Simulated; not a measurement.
**Molecular dynamics of Rb15Ni8O16, charge -1**

Input file:

```yaml
accuracy: low
crystal:
  lattice:
    - [8.309768, 0.0, 0.0]
    - [0.0, 8.309768, 0.0]
    - [0.0, 0.0, 13.098492]
  atoms:
    - { symbol: Rb, position: [0.0, 0.0, 0.3480535] }
    - { symbol: Rb, position: [0.0, 0.0, 0.6519465] }
    - { symbol: Ni, position: [0.0, 0.0, 0.0], spin: 0.8 }
    - { symbol: O, position: [0.0, 0.0, 0.8710063] }
    - { symbol: O, position: [0.0, 0.0, 0.1289937] }
    - { symbol: Rb, position: [0.5, 0.0, 0.3480535] }
    - { symbol: Rb, position: [0.5, 0.0, 0.6519465] }
    - { symbol: Ni, position: [0.5, 0.0, 0.0], spin: 0.8 }
    - { symbol: O, position: [0.5, 0.0, 0.8710063] }
    - { symbol: O, position: [0.5, 0.0, 0.1289937] }
    - { symbol: Rb, position: [0.0, 0.5, 0.3480535] }
    - { symbol: Rb, position: [0.0, 0.5, 0.6519465] }
    - { symbol: Ni, position: [0.0, 0.5, 0.0], spin: 0.8 }
    - { symbol: O, position: [0.0, 0.5, 0.8710063] }
    - { symbol: O, position: [0.0, 0.5, 0.1289937] }
    - { symbol: Rb, position: [0.25, 0.25, 0.8480535] }
    - { symbol: Rb, position: [0.25, 0.25, 0.1519465] }
    - { symbol: Ni, position: [0.25, 0.25, 0.5], spin: 0.8 }
    - { symbol: O, position: [0.25, 0.25, 0.3710063] }
    - { symbol: O, position: [0.25, 0.25, 0.6289937] }
    - { symbol: Rb, position: [0.5, 0.5, 0.3480535] }
    - { symbol: Rb, position: [0.5, 0.5, 0.6519465] }
    - { symbol: Ni, position: [0.5, 0.5, 0.0], spin: 0.8 }
    - { symbol: O, position: [0.5, 0.5, 0.8710063] }
    - { symbol: O, position: [0.5, 0.5, 0.1289937] }
    - { symbol: Rb, position: [0.75, 0.25, 0.8480535] }
    - { symbol: Rb, position: [0.75, 0.25, 0.1519465] }
    - { symbol: Ni, position: [0.75, 0.25, 0.5], spin: 0.8 }
    - { symbol: O, position: [0.75, 0.25, 0.3710063] }
    - { symbol: O, position: [0.75, 0.25, 0.6289937] }
    - { symbol: Rb, position: [0.25, 0.75, 0.1519465] }
    - { symbol: Ni, position: [0.25, 0.75, 0.5], spin: 0.8 }
    - { symbol: O, position: [0.25, 0.75, 0.3710063] }
    - { symbol: O, position: [0.25, 0.75, 0.6289937] }
    - { symbol: Rb, position: [0.75, 0.75, 0.8480535] }
    - { symbol: Rb, position: [0.75, 0.75, 0.1519465] }
    - { symbol: Ni, position: [0.75, 0.75, 0.5], spin: 0.8 }
    - { symbol: O, position: [0.75, 0.75, 0.3710063] }
    - { symbol: O, position: [0.75, 0.75, 0.6289937] }
magnetization:
  spin_polarized: true
total_charge: -1
basis:
  ecutwfc: 420.0
kpoints:
  mp_grid: { grid: [1, 1, 1] }
hamiltonian:
  xc: pbe
scf:
  occupations: { method: fermi_dirac, width: 0.05 }
  lower_state_search: "off"
md:
  timestep: 1
  n_steps: 270
  ensemble: nvt_langevin
  temperature: 900.0
  initial_velocities: maxwell_boltzmann
  seed: 650382
  friction: 0.01
```

Command:

```bash
$ dft run input.yaml --threads 4 --pin off --max-ram 10240MiB --backend cpu --events-out ev --progress --plain --runs-dir out
```

It starts from an unrelaxed structure (largest force component 0.63 eV/Å).

Output, in part (step lines):

```
md step     0: t =     0.00 fs  T =   876.9 K  F+E_penalty+E_count = -104804.23537393 eV  E_kin = 4.420692 eV  (31 SCF iters)
md step     1: t =     1.00 fs  T =   878.8 K  F+E_penalty+E_count = -104804.22322107 eV  E_kin = 4.430279 eV  (11 SCF iters)
md step     2: t =     2.00 fs  T =   873.9 K  F+E_penalty+E_count = -104804.19640054 eV  E_kin = 4.405346 eV  (12 SCF iters)
md step     3: t =     3.00 fs  T =   869.1 K  F+E_penalty+E_count = -104804.15505322 eV  E_kin = 4.381124 eV  (12 SCF iters)
md step     4: t =     4.00 fs  T =   864.5 K  F+E_penalty+E_count = -104804.10224748 eV  E_kin = 4.357956 eV  (12 SCF iters)
md step     5: t =     5.00 fs  T =   881.1 K  F+E_penalty+E_count = -104804.04062117 eV  E_kin = 4.441956 eV  (12 SCF iters)
md step     6: t =     6.00 fs  T =   857.9 K  F+E_penalty+E_count = -104803.97567177 eV  E_kin = 4.325042 eV  (12 SCF iters)
md step     7: t =     7.00 fs  T =   850.2 K  F+E_penalty+E_count = -104803.91247111 eV  E_kin = 4.286051 eV  (11 SCF iters)
[... lines left out ...]
```

The steps, from the saved trajectory:

```
time (fs)  T (K)  potential energy less start (eV)
        0    877                             0.000
        9    868                             0.444
       18    928                             0.977
       27    686                             1.943
       36    620                             2.780
       45    661                             2.914
       54    634                             3.224
       63    675                             3.215
       72    746                             3.230
       81    802                             3.062
       90    864                             3.482
       99    945                             3.339
      108    745                             4.013
      117    772                             4.348
      126    704                             4.297
      135    621                             4.265
      144    658                             4.037
      153    636                             3.833
      162    673                             3.890
      171    655                             3.908
      180    691                             3.787
      189    706                             3.661
      198    772                             3.618
      207    865                             3.052
      216    795                             3.118
      225    744                             3.327
      234    827                             3.339
      243    812                             3.751
      252    941                             3.353
      261    948                             3.596
      270    932                             3.235
```

The run went to its last step. The mean temperature of the second half is 15 % below the set value. A run of 0.27 ps of so small a system gives no equilibrium averages. No Hubbard correction was used and the magnetic state wasn't searched. Limits of this set-up: coarse k mesh, a small cell, in which the defect meets its images, a typed lattice constant that wasn't relaxed here, low accuracy level, charged cell in a uniform background, uncorrected.

Mean squared displacements from the first frame to the last, about the centre of mass: Rb 0.17 Å², Ni 0.12 Å², O 0.21 Å².

Last frame:

```xyz
39
Lattice="8.3098 0.0000 0.0000 0.0000 8.3098 0.0000 0.0000 0.0000 13.0985" Properties=species:S:1:pos:R:3
Rb 0.305 0.047 4.716
Rb 0.165 -0.052 8.979
Ni -0.104 0.147 0.320
O -0.014 0.706 11.736
O -0.078 -0.154 2.000
Rb 4.507 -0.202 4.391
Rb 4.106 -0.041 8.812
Ni 4.028 0.300 0.031
O 4.246 0.022 11.507
O 4.149 0.358 1.629
Rb 0.580 4.377 4.839
Rb 0.039 4.077 8.624
Ni -0.175 4.169 -0.162
O -0.249 4.165 11.251
O -0.136 4.482 1.488
Rb 2.162 2.506 11.205
Rb 2.247 2.066 2.435
Ni 2.413 1.827 6.498
O 2.765 1.706 4.845
O 2.048 2.119 8.180
Rb 4.424 3.998 4.507
Rb 4.306 3.760 8.357
Ni 4.129 4.387 -0.056
O 4.223 4.476 11.361
O 4.293 4.054 1.595
Rb 5.916 2.185 11.218
Rb 6.427 2.547 1.673
Ni 6.368 1.829 6.434
O 6.953 2.184 4.871
O 6.111 1.830 8.041
Rb 2.037 6.117 1.912
Ni 2.640 6.140 6.344
O 2.459 6.289 4.664
O 2.511 5.588 7.951
Rb 6.239 6.522 10.915
Rb 6.230 6.311 1.383
Ni 6.534 6.347 6.529
O 6.519 6.299 4.792
O 6.746 6.357 8.236
```

The run took 28 min on 4 threads of Intel(R) Xeon(R) 6975P-C (Granite Rapids) (shared host), peak memory 1.6 GiB.
